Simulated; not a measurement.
# YCu2Sb3: one candidate of a structure search, part 2 of 4

The task: take a trial cell of YCu2Sb3 to zero force and stress.

DFT PBE, scalar-relativistic, plane waves, PAW. The steps go on from the part before.

**3. Coarse relaxation**

File input.yaml:

```yaml
crystal:
  lattice:
    - [6.24161224, 0.0, 0.0]
    - [-3.12080612, 5.40539476, 0.0]
    - [0.0, 0.0, 3.61776201]
  atoms:
    - { symbol: "Y", position: [0.0, 0.0, 0.0] }
    - { symbol: Cu, position: [0.33333333, 0.66666667, 0.0] }
    - { symbol: Cu, position: [0.66666667, 0.33333333, 0.0] }
    - { symbol: Sb, position: [0.5, 0.0, 0.5] }
    - { symbol: Sb, position: [0.5, 0.5, 0.5] }
    - { symbol: Sb, position: [0.0, 0.5, 0.5] }
basis:
  ecutwfc: 420
kpoints:
  mp_grid: { grid: [3, 3, 6] }
hamiltonian:
  xc: pbe
scf:
  occupations: { method: gaussian, width: 0.1 }
  lower_state_search: "off"
output:
  forces: true
  stress: true
  eigenvalues: true
relax:
  adjacent_minimum: "off"
  f_tol: 0.04
  max_steps: 70
  cell: { stress_tol: 0.4 }
```

On the command line:

```sh
> dft run input.yaml --threads 1 --pin off --max-ram 2048MiB --backend cpu --events-out ev --progress --plain --runs-dir out
```

Log:

```text
Warning: RAYON_NUM_THREADS=1 ignored (pool sized by the plan → 1); use --threads N
Engine: dft, x86_64-unknown-linux-gnu
Pseudopotentials: kind: paw
Pseudopotential: Y, paw, valence charge 11, recommended cutoff 420 eV (normal), Y.paw
Pseudopotential: Cu, paw, valence charge 19, recommended cutoff 420 eV (normal), Cu.paw
Pseudopotential: Sb, paw, valence charge 15, recommended cutoff 420 eV (normal), Sb.paw
Functional definition: PBE
  parameter kappa = 0.804
  parameter beta = 0.06672455060314922
  exchange = pbe_x(kappa = kappa, mu = beta*pi^2/3)
  correlation = pbe_c(beta = beta)
Crystal: 6 atoms, lattice volume = 122.057 Å³
Basis set: ecut = 420 eV, 2365 PW (Γ), exchange–correlation on 90×90×50 points (8 copies of the dense FFT grid, shifted against one another)
Bands: 57, of which v1, the nominal top of the filled ones, is band 47 counted from 1 (46 counted from 0)
Symmetry: 24 space group operations
Space group: P6/mmm (ITA 191), of the structure as read, at distance tolerance 5.0e-5 Å
k-points: 12 of 54
Non-local potential: Y, projectors of the file, l = 0: 3, l = 1: 2, l = 2: 2, l = 3: 1
Non-local potential: Cu, projectors of the file, l = 0: 3, l = 1: 2, l = 2: 3, l = 3: 1
Non-local potential: Sb, projectors of the file, l = 0: 2, l = 1: 2, l = 2: 2, l = 3: 2
PAW form: soft (Blöchl's): semilocal exchange-correlation on the pseudo side does not see the compensation charge
PAW one-centre angular grid: Y, 590 points (default); XC on 64 Gauss nodes
PAW one-centre angular grid: Cu, 590 points (default); XC on 64 Gauss nodes
PAW one-centre angular grid: Sb, 590 points (default); XC on 64 Gauss nodes
Initial density: superposition of atomic densities (neutral atoms: chi_scale 0, normalization atom), corrected by the library's trained network
Initial wavefunctions: pseudopotential atomic-orbital guess
Functional: x = pbe(κ = 0.804, μ = 0.2195149727645171), c = pbe(β = 0.06672455060314922)
SCF iter   1: F=—  HF=-36550.982152 eV  |F-HF|=—  |Δ(HF+E_count)|=         —  Δρ=4.43e-3  dr2=8.32e-2  ethr=1.77e-3  ⟨swp⟩=6.8  Hψ=2639  notcnv=0  defer=1
preconditioner: auto → Resta (q_TF=auto, 2.612 Å⁻¹)  ε∞=9.4  [insulator: Δε(μ)=0.122 eV  Ē_g=7.333 eV  σ=0.100 eV  W_gap=0.53  n_scr=32 (ndim 8)  ℏωp=21.3 eV  f_vac=0.000  D(μ)=2.82/eV (n_scr^D=14)  ε∞_Penn≈9.4]
SCF iter   2: F=—  HF=-36550.973861 eV  |F-HF|=—  |Δ(HF+E_count)|=   8.29e-3  Δρ=2.32e-3  dr2=2.07e-2  ethr=8.85e-5  ⟨swp⟩=1.4  Hψ=799  notcnv=0  defer=1
preconditioner: auto → Kerker (q_TF=auto, 2.612 Å⁻¹)  [metal: Δε(μ)=0.095 eV  Ē_g=7.360 eV  σ=0.100 eV  W_gap=0.46  n_scr=32 (ndim 8)  ℏωp=21.3 eV  f_vac=0.000  D(μ)=3.06/eV (n_scr^D=26)]
SCF iter   3: F=—  HF=-36550.970814 eV  |F-HF|=—  |Δ(HF+E_count)|=   3.05e-3  Δρ=8.34e-4  dr2=7.39e-4  ethr=2.20e-5  ⟨swp⟩=1.8  Hψ=712  notcnv=0  defer=1
SCF iter   4: F=—  HF=-36550.970765 eV  |F-HF|=—  |Δ(HF+E_count)|=   4.90e-5  Δρ=6.42e-4  dr2=3.93e-4  ethr=7.86e-7  ⟨swp⟩=2.0  Hψ=1209  notcnv=0  defer=1
SCF iter   5: F=—  HF=-36550.970679 eV  |F-HF|=—  |Δ(HF+E_count)|=   8.62e-5  Δρ=9.99e-5  dr2=2.53e-5  ethr=4.18e-7  ⟨swp⟩=2.0  Hψ=837  notcnv=0  defer=1
SCF iter   6: F=—  HF=-36550.970663 eV  |F-HF|=—  |Δ(HF+E_count)|=   1.58e-5  Δρ=4.34e-5  dr2=2.37e-6  ethr=2.69e-8  ⟨swp⟩=2.0  Hψ=926  notcnv=0  defer=1
SCF iter   7: F=—  HF=-36550.970663 eV  |F-HF|=—  |Δ(HF+E_count)|=   5.29e-7  Δρ=1.39e-5  dr2=2.00e-7  ethr=2.52e-9  ⟨swp⟩=2.3  Hψ=1005  notcnv=0  defer=1
SCF iter   8: F=-36550.970663 eV  HF=-36550.970663 eV  |F-HF|=3.49e-8  |Δ(HF+E_count)|=   4.65e-8  Δρ=5.87e-6  dr2=4.48e-8  ethr=1.06e-10  ⟨swp⟩=8.8  Hψ=2666  notcnv=0
SCF 1 converged in 8 iterations: F = -36550.970663 eV  dr2 = 4.48e-8
relax step   1: F+E_penalty+E_count = -36550.97066291 eV  Δ(F+E_penalty+E_count) = +0.000e0 eV  max|allowed force component| = 9.406e-17 eV/Å  Δτ_max = 0.0000 Å  P = +15.816 GPa  Ω = 122.057 Å³  (8 SCF iters, dr2 threshold 1.00e-7 eV, accepted)
Crystal: 6 atoms, lattice volume = 137.710 Å³
Basis set: ecut = 420 eV, 2749 PW (Γ), exchange–correlation on 90×90×50 points (8 copies of the dense FFT grid, shifted against one another)
Initial density: handed on by an earlier stage of this run
Initial wavefunctions: those handed on with the density
iter 1 solved again at ethr=1.86e-3 eV; its pass at ethr=3.10e-3 eV (dr2=1.75e0 eV) is discarded
SCF iter   1: F=—  HF=-36552.119385 eV  |F-HF|=—  |Δ(HF+E_count)|=         —  Δρ=2.98e-2  dr2=1.75e0  ethr=1.86e-3  ⟨swp⟩=1.2  Hψ=3706  notcnv=0
preconditioner: auto → Kerker (q_TF=auto, 2.560 Å⁻¹)  [metal: Δε(μ)=0.010 eV  Ē_g=7.069 eV  σ=0.100 eV  W_gap=0.06  n_scr=44 (ndim 8)  ℏωp=20.0 eV  f_vac=0.000  D(μ)=7.93/eV (n_scr^D=68)]
SCF iter   2: F=—  HF=-36552.001856 eV  |F-HF|=—  |Δ(HF+E_count)|=   1.18e-1  Δρ=2.47e-2  dr2=4.61e-1  ethr=1.86e-3  ⟨swp⟩=3.0  Hψ=1080  notcnv=0
SCF iter   3: F=—  HF=-36551.884298 eV  |F-HF|=—  |Δ(HF+E_count)|=   1.18e-1  Δρ=5.85e-3  dr2=1.98e-1  ethr=4.91e-4  ⟨swp⟩=2.0  Hψ=1421  notcnv=0  defer=26
SCF iter   4: F=—  HF=-36551.856824 eV  |F-HF|=—  |Δ(HF+E_count)|=   2.75e-2  Δρ=2.35e-3  dr2=1.25e-2  ethr=2.11e-4  ⟨swp⟩=1.8  Hψ=723  notcnv=0  defer=26
SCF iter   5: F=—  HF=-36551.857433 eV  |F-HF|=—  |Δ(HF+E_count)|=   6.09e-4  Δρ=1.52e-3  dr2=5.29e-3  ethr=1.33e-5  ⟨swp⟩=2.0  Hψ=853  notcnv=0  defer=24
SCF iter   6: F=—  HF=-36551.856983 eV  |F-HF|=—  |Δ(HF+E_count)|=   4.50e-4  Δρ=1.99e-4  dr2=6.10e-5  ethr=5.63e-6  ⟨swp⟩=1.8  Hψ=722  notcnv=0  defer=24
SCF iter   7: F=—  HF=-36551.857011 eV  |F-HF|=—  |Δ(HF+E_count)|=   2.82e-5  Δρ=6.63e-5  dr2=1.18e-5  ethr=6.49e-8  ⟨swp⟩=2.3  Hψ=1239  notcnv=0  defer=26
SCF iter   8: F=—  HF=-36551.857012 eV  |F-HF|=—  |Δ(HF+E_count)|=   5.91e-7  Δρ=2.92e-5  dr2=1.50e-6  ethr=1.26e-8  ⟨swp⟩=1.9  Hψ=804  notcnv=0  defer=26
SCF iter   9: F=-36551.857012 eV  HF=-36551.857012 eV  |F-HF|=1.01e-7  |Δ(HF+E_count)|=   1.67e-7  Δρ=6.39e-6  dr2=1.22e-7  ethr=6.38e-10  ⟨swp⟩=9.8  Hψ=2950  notcnv=0
SCF 2 converged in 9 iterations: F = -36551.857012 eV  dr2 = 1.22e-7
relax step   2: F+E_penalty+E_count = -36551.85701168 eV  Δ(F+E_penalty+E_count) = -8.863e-1 eV  max|allowed force component| = 4.009e-17 eV/Å  Δτ_max = 0.0000 Å  P = +3.366 GPa  Ω = 137.710 Å³  energy of the carried Pulay correction = -5.721e-3 eV  (9 SCF iters, dr2 threshold 6.00e-7 eV, accepted)
Crystal: 6 atoms, lattice volume = 142.752 Å³
Basis set: ecut = 420 eV, 2761 PW (Γ), exchange–correlation on 90×90×50 points (8 copies of the dense FFT grid, shifted against one another)
iter 1 solved again at ethr=1.59e-4 eV; its pass at ethr=3.10e-3 eV (dr2=1.50e-1 eV) is discarded
SCF iter   1: F=—  HF=-36551.940811 eV  |F-HF|=—  |Δ(HF+E_count)|=         —  Δρ=8.68e-3  dr2=1.54e-1  ethr=1.59e-4  ⟨swp⟩=1.1  Hψ=3034  notcnv=0
preconditioner: auto → Kerker (q_TF=auto, 2.545 Å⁻¹)  [metal: Δε(μ)=0.056 eV  Ē_g=6.529 eV  σ=0.100 eV  W_gap=0.31  n_scr=44 (ndim 8)  ℏωp=19.7 eV  f_vac=0.000  D(μ)=6.42/eV (n_scr^D=56)]
SCF iter   2: F=—  HF=-36551.925326 eV  |F-HF|=—  |Δ(HF+E_count)|=   1.55e-2  Δρ=1.95e-3  dr2=2.70e-2  ethr=1.59e-4  ⟨swp⟩=2.0  Hψ=874  notcnv=0
SCF iter   3: F=—  HF=-36551.920956 eV  |F-HF|=—  |Δ(HF+E_count)|=   4.37e-3  Δρ=1.84e-3  dr2=1.25e-2  ethr=2.87e-5  ⟨swp⟩=2.0  Hψ=832  notcnv=0
SCF iter   4: F=—  HF=-36551.919371 eV  |F-HF|=—  |Δ(HF+E_count)|=   1.59e-3  Δρ=5.12e-4  dr2=3.44e-4  ethr=1.33e-5  ⟨swp⟩=1.5  Hψ=695  notcnv=0
SCF iter   5: F=—  HF=-36551.919421 eV  |F-HF|=—  |Δ(HF+E_count)|=   4.99e-5  Δρ=1.21e-4  dr2=5.62e-5  ethr=3.66e-7  ⟨swp⟩=2.0  Hψ=891  notcnv=0
SCF iter   6: F=—  HF=-36551.919427 eV  |F-HF|=—  |Δ(HF+E_count)|=   6.13e-6  Δρ=4.01e-5  dr2=3.40e-6  ethr=5.98e-8  ⟨swp⟩=2.2  Hψ=884  notcnv=0
SCF iter   7: F=-36551.919427 eV  HF=-36551.919427 eV  |F-HF|=1.86e-7  |Δ(HF+E_count)|=   1.18e-7  Δρ=1.42e-5  dr2=4.68e-7  ethr=6.38e-10  ⟨swp⟩=7.4  Hψ=3080  notcnv=0
SCF 3 converged in 7 iterations: F = -36551.919427 eV  dr2 = 4.68e-7
relax step   3: F+E_penalty+E_count = -36551.91942692 eV  Δ(F+E_penalty+E_count) = -6.242e-2 eV  max|allowed force component| = 1.812e-17 eV/Å  Δτ_max = 0.0000 Å  P = +0.784 GPa  Ω = 142.752 Å³  energy of the carried Pulay correction = -7.410e-3 eV  (7 SCF iters, dr2 threshold 6.00e-7 eV, accepted)
Crystal: 6 atoms, lattice volume = 144.441 Å³
Basis set: ecut = 420 eV, 2785 PW (Γ), exchange–correlation on 90×90×50 points (8 copies of the dense FFT grid, shifted against one another)
iter 1 solved again at ethr=1.65e-5 eV; its pass at ethr=3.10e-3 eV (dr2=1.55e-2 eV) is discarded
SCF iter   1: F=—  HF=-36551.925166 eV  |F-HF|=—  |Δ(HF+E_count)|=         —  Δρ=2.95e-3  dr2=1.61e-2  ethr=1.65e-5  ⟨swp⟩=2.0  Hψ=3083  notcnv=0
preconditioner: auto → Kerker (q_TF=auto, 2.540 Å⁻¹)  [metal: Δε(μ)=0.050 eV  Ē_g=6.375 eV  σ=0.100 eV  W_gap=0.28  n_scr=44 (ndim 8)  ℏωp=19.5 eV  f_vac=0.000  D(μ)=6.64/eV (n_scr^D=56)]
SCF iter   2: F=—  HF=-36551.923548 eV  |F-HF|=—  |Δ(HF+E_count)|=   1.62e-3  Δρ=6.06e-4  dr2=2.43e-3  ethr=1.65e-5  ⟨swp⟩=2.0  Hψ=807  notcnv=0
SCF iter   3: F=—  HF=-36551.923130 eV  |F-HF|=—  |Δ(HF+E_count)|=   4.17e-4  Δρ=5.94e-4  dr2=1.15e-3  ethr=2.59e-6  ⟨swp⟩=2.0  Hψ=838  notcnv=0
SCF iter   4: F=—  HF=-36551.922985 eV  |F-HF|=—  |Δ(HF+E_count)|=   1.45e-4  Δρ=1.39e-4  dr2=3.31e-5  ethr=1.23e-6  ⟨swp⟩=1.2  Hψ=693  notcnv=0
SCF iter   5: F=—  HF=-36551.923008 eV  |F-HF|=—  |Δ(HF+E_count)|=   2.26e-5  Δρ=3.02e-5  dr2=2.54e-6  ethr=3.52e-8  ⟨swp⟩=2.0  Hψ=913  notcnv=0
SCF iter   6: F=-36551.923009 eV  HF=-36551.923009 eV  |F-HF|=7.95e-8  |Δ(HF+E_count)|=   1.20e-6  Δρ=1.34e-5  dr2=4.26e-7  ethr=6.38e-10  ⟨swp⟩=6.8  Hψ=3051  notcnv=0
SCF 4 converged in 6 iterations: F = -36551.923009 eV  dr2 = 4.26e-7
relax step   4: F+E_penalty+E_count = -36551.92300907 eV  Δ(F+E_penalty+E_count) = -3.582e-3 eV  max|allowed force component| = 2.429e-17 eV/Å  Δτ_max = 0.0000 Å  P = -0.052 GPa  Ω = 144.441 Å³  energy of the carried Pulay correction = -7.985e-3 eV  (6 SCF iters, dr2 threshold 6.00e-7 eV, accepted)
Basis set: ecut = 420 eV, 2785 PW (Γ), exchange–correlation on 90×90×54 points (8 copies of the dense FFT grid, shifted against one another)
Initial wavefunctions: pseudopotential atomic-orbital guess (no wavefunctions were taken with the density)
iter 1 solved again at ethr=3.02e-7 eV; its pass at ethr=3.10e-3 eV (dr2=2.84e-4 eV) is discarded
SCF iter   1: F=—  HF=-36551.915693 eV  |F-HF|=—  |Δ(HF+E_count)|=         —  Δρ=1.50e-3  dr2=8.54e-5  ethr=3.02e-7  ⟨swp⟩=3.5  Hψ=4285  notcnv=0
preconditioner: auto → Kerker (q_TF=auto, 2.540 Å⁻¹)  [metal: Δε(μ)=0.045 eV  Ē_g=6.337 eV  σ=0.100 eV  W_gap=0.25  n_scr=44 (ndim 8)  ℏωp=19.5 eV  f_vac=0.000  D(μ)=6.71/eV (n_scr^D=56)]
SCF iter   2: F=—  HF=-36551.926469 eV  |F-HF|=—  |Δ(HF+E_count)|=   1.08e-2  Δρ=7.93e-4  dr2=5.29e-5  ethr=9.09e-8  ⟨swp⟩=2.0  Hψ=888  notcnv=0
SCF iter   3: F=—  HF=-36551.929849 eV  |F-HF|=—  |Δ(HF+E_count)|=   3.38e-3  Δρ=2.13e-4  dr2=1.90e-6  ethr=5.63e-8  ⟨swp⟩=2.0  Hψ=794  notcnv=0
SCF iter   4: F=—  HF=-36551.930135 eV  |F-HF|=—  |Δ(HF+E_count)|=   2.86e-4  Δρ=1.02e-5  dr2=1.71e-7  ethr=2.03e-9  ⟨swp⟩=2.0  Hψ=1248  notcnv=0
SCF iter   5: F=—  HF=-36551.930135 eV  |F-HF|=—  |Δ(HF+E_count)|=   2.01e-8  Δρ=6.06e-6  dr2=3.99e-8  ethr=1.82e-10  ⟨swp⟩=2.0  Hψ=1225  notcnv=0
SCF iter   6: F=—  HF=-36551.930135 eV  |F-HF|=—  |Δ(HF+E_count)|=   1.28e-7  Δρ=1.56e-6  dr2=5.24e-9  ethr=4.24e-11  ⟨swp⟩=2.1  Hψ=1220  notcnv=0
SCF iter   7: F=-36551.930135 eV  HF=-36551.930135 eV  |F-HF|=5.17e-10  |Δ(HF+E_count)|=   2.67e-9  Δρ=7.38e-7  dr2=1.66e-9  ethr=4.09e-12  ⟨swp⟩=4.0  Hψ=2075  notcnv=0
SCF 5 converged in 7 iterations: F = -36551.930135 eV  dr2 = 1.66e-9
relax step   5: F+E_penalty+E_count = -36551.93013514 eV  Δ(F+E_penalty+E_count) = -7.126e-3 eV  max|allowed force component| = 1.850e-17 eV/Å  Δτ_max = 0.0000 Å  P = -0.006 GPa  Ω = 144.441 Å³  stress off target by 1.83e-1 GPa  SCF on the basis re-selected at this cell (its energy is not comparable with the rows above)  (7 SCF iters)
basis re-selected at this cell: Δ(F+E_penalty+E_count) = -7.126e-3 eV, ΔP = +0.046 GPa vs the last step (what re-selecting the basis moved, of the pressure what is left beyond the Pulay correction that the steps carried, after the strain that the cell walked since its last selection, with what the two solves' SCF thresholds leave and, on support functions, any second-order correction that the steps lacked; it is no measure of the basis error at this ecutwfc). The dense FFT grid was sized anew with the basis: this SCF ran on 45×45×27 points, the steps before it on 45×45×25, so part of this shift can come from that change (see relax.cell in the input reference). This SCF's stress stands 1.83e-1 GPa from its target on what of the cell is left free (relax.cell.stress_tol is 4.00e-1 GPa) and its largest allowed force component is 1.85e-17 eV/Å (relax.f_tol is 4.00e-2 eV/Å): within both
SCF converged after 7 iterations
Free energy (F): -36551.930135 eV
Harris-Foulkes:  -36551.930135 eV  (|F-HF|=5.17e-10)
Internal energy: -36551.896546 eV  (E = F + TS)
E sigma→0 (E₀):  -36551.913341 eV
Entropy (-TS):   -0.033589 eV (-5.598 meV/atom)
Fermi energy:    11.601180 eV
--- Per-component energies (eV) ---
  E_band       = -1484.519688
  E_kinetic    = 1523.851923
  E_local      = -17172.151005  (includes V_loc(G=0)·N_el)
  E_nonlocal   = 1921.145683
  E_hartree    = 7704.292410
  E_xc         = -766.463471
  E_vxc        = -717.237895  (∫ρ·V_xc dr)
  E_paw        = -19881.718140  (= ΣΔE_a)
  E_vpaw       = -2448.716086  (= ΣTr[D̂ρ^β])
  E_aug_tail   = 0.000582  (compensation charges beyond the density's cutoff)
  E_ewald      = -9880.854528
  E_smearing   = -0.033589  (= −TS)
  E_closure    = 0.000000  (closes the sum)
  Σ components = -36551.930135   (vs F -36551.930135, Δ=0.00e0)
--- Forces (eV/Å), atoms counted from 1 ---
  atom   1  Y     -0.00000000    -0.00000000     0.00000000
  atom   2  Cu    -0.00000000     0.00000000     0.00000000
  atom   3  Cu     0.00000000    -0.00000000     0.00000000
  atom   4  Sb    -0.00000000     0.00000000     0.00000000
  atom   5  Sb     0.00000000     0.00000000     0.00000000
  atom   6  Sb     0.00000000     0.00000000     0.00000000
  max |Σ_I F_I| component: 6.94e-18 eV/Å
--- Stress (GPa, compression-positive) ---
        0.083085       0.000000       0.000000
        0.000000       0.083085      -0.000000
        0.000000      -0.000000      -0.182725
  P = ⅓ Tr σ = -0.0055 GPa (-0.055 kbar)
--- Band table (eV; the first three rows and the last of 12) ---
  k-point 0: bands = ["-101.5751", "-101.5751", "-59.0444", "-59.0444", "-58.9094", "-58.9094", "-58.9092", "-58.9092", "-32.5212", "-17.6674", "-17.6364", "-17.6364", "-17.6172", "-17.5856", "-17.5856", "-17.5683", "-17.5683", "-17.5531", "-17.5301", "-17.5301", "-17.5297", "-17.5297", "-17.5266", "-17.5180", "-12.4655", "-12.4655", "-12.3055", "-0.5921", "2.5466", "2.5466", "4.3847", "7.1234", "7.1234", "7.7018", "7.7018", "7.7736", "8.1583", "8.1583", "8.3820", "8.3820", "8.5354", "8.6666", "8.6666", "9.8364", "10.1090", "12.5235", "13.0119", "13.0119", "13.5766", "13.5830", "13.5830", "13.8545", "13.8545", "14.0886", "14.0886", "14.2165", "15.8590"]
  k-point 1: bands = ["-101.5751", "-101.5751", "-59.0444", "-59.0444", "-58.9094", "-58.9094", "-58.9092", "-58.9092", "-32.5194", "-17.6662", "-17.6360", "-17.6360", "-17.6195", "-17.5863", "-17.5863", "-17.5681", "-17.5681", "-17.5498", "-17.5309", "-17.5309", "-17.5265", "-17.5264", "-17.5264", "-17.5190", "-12.4620", "-12.4620", "-12.3377", "-0.3724", "2.6976", "2.6976", "4.6544", "7.1139", "7.1139", "7.4683", "7.6507", "7.6507", "8.1034", "8.1034", "8.4244", "8.4284", "8.4284", "8.5309", "8.8459", "8.8459", "10.6085", "11.7482", "11.7482", "13.0817", "13.0817", "13.2484", "13.3259", "13.7397", "13.7397", "13.7561", "14.7116", "14.7116", "15.8203"]
  k-point 2: bands = ["-101.5751", "-101.5751", "-59.0446", "-59.0445", "-58.9093", "-58.9093", "-58.9092", "-58.9092", "-32.5158", "-17.6639", "-17.6351", "-17.6351", "-17.6241", "-17.5877", "-17.5877", "-17.5678", "-17.5678", "-17.5429", "-17.5333", "-17.5333", "-17.5264", "-17.5208", "-17.5190", "-17.5190", "-12.4550", "-12.4550", "-12.4015", "0.1807", "3.0526", "3.0526", "5.3618", "5.7335", "7.0533", "7.0533", "7.5027", "7.5027", "8.1748", "8.1830", "8.1830", "8.4604", "8.5795", "8.5795", "9.0465", "9.0465", "9.9809", "9.9809", "11.0183", "11.7971", "12.8166", "12.8166", "13.7046", "13.8764", "13.8764", "14.1764", "14.8836", "14.8836", "15.7337"]
  k-point 11: bands = ["-101.5751", "-101.5751", "-59.0446", "-59.0446", "-58.9093", "-58.9093", "-58.9093", "-58.9092", "-32.5140", "-17.6244", "-17.6244", "-17.6179", "-17.6067", "-17.6067", "-17.5863", "-17.5790", "-17.5708", "-17.5708", "-17.5363", "-17.5287", "-17.5287", "-17.5281", "-17.5281", "-17.5207", "-12.4523", "-12.4523", "-12.4331", "1.4781", "1.4781", "3.0340", "5.9261", "5.9261", "7.1920", "7.1920", "7.3860", "7.6807", "8.2473", "8.2473", "8.3900", "8.3900", "8.4338", "8.4760", "8.8640", "9.3560", "9.8965", "9.8965", "11.7403", "11.7403", "12.0518", "12.0518", "13.0679", "13.3631", "13.3631", "13.9078", "14.2339", "14.2339", "15.5959"]
--- Relaxed structure (4 steps of the walk, 4 accepted, 1 SCFs on fresh bases) ---
  F+E_penalty+E_count = -36551.93013514 eV   max|allowed force component| = 1.850e-17 eV/Å   (the final SCF, on the basis selected at the relaxed cell)
  cell:  # Å, volume = 144.4407 Å³
    - [6.563960243167113, 7.83549344286374e-33, 0.0]
    - [-3.2819801215835565, 5.684556320013799, 0.0]
    - [0.0, 0.0, 3.8710345574124023]
  atoms:
    - { symbol: Y, position: [-1.3377066023010897e-34, 4.7011507544624166e-36, 0.0] }
    - { symbol: Cu, position: [0.33333333333333337, 0.6666666666666667, 0.0] }
    - { symbol: Cu, position: [0.6666666666666667, 0.33333333333333337, 0.0] }
    - { symbol: Sb, position: [0.5, -7.464932540112158e-34, 0.49999999999999994] }
    - { symbol: Sb, position: [0.5, 0.5000000000000001, 0.49999999999999994] }
    - { symbol: Sb, position: [5.551115123125783e-17, 0.5000000000000001, 0.49999999999999994] }
```

Wall time 44 s (1 thread of Intel Xeon Platinum 8375C at 2.90GHz (Ice Lake), shared host); peak memory 0.5 GiB.

The steps of the relaxation:

| step | energy from step 1 (eV/cell) | largest force component (eV/Å) | pressure (GPa) | volume (Å³) |
| --- | --- | --- | --- | --- |
| 1 | 0.0000 | 0.0000 | 15.82 | 122.06 |
| 2 | -0.8863 | 0.0000 | 3.37 | 137.71 |
| 3 | -0.9488 | 0.0000 | 0.78 | 142.75 |
| 4 | -0.9523 | 0.0000 | -0.05 | 144.44 |
| 5 | -0.9595 | 0.0000 | -0.01 | 144.44 |

Step 1 is the start. Step 5 repeats the geometry before it on a plane-wave basis chosen anew for that cell, so its energy need not be comparable with the rows above.

|  | before | after | change |
| --- | --- | --- | --- |
| a (Å) | 6.242 | 6.564 | +5.2 % |
| b (Å) | 6.242 | 6.564 | +5.2 % |
| c (Å) | 3.618 | 3.871 | +7.0 % |
| volume (Å³/atom) | 20.34 | 24.07 | +18.3 % |
| shortest distance (Å) | 2.553 | 2.709 | +6.1 % |
| space group (0.01 Å) | P6/mmm | P6/mmm | same |

The run keeps the 24 symmetry operations of the start, so it could not have lowered the symmetry.

(Part 2 of 4 ends here.)
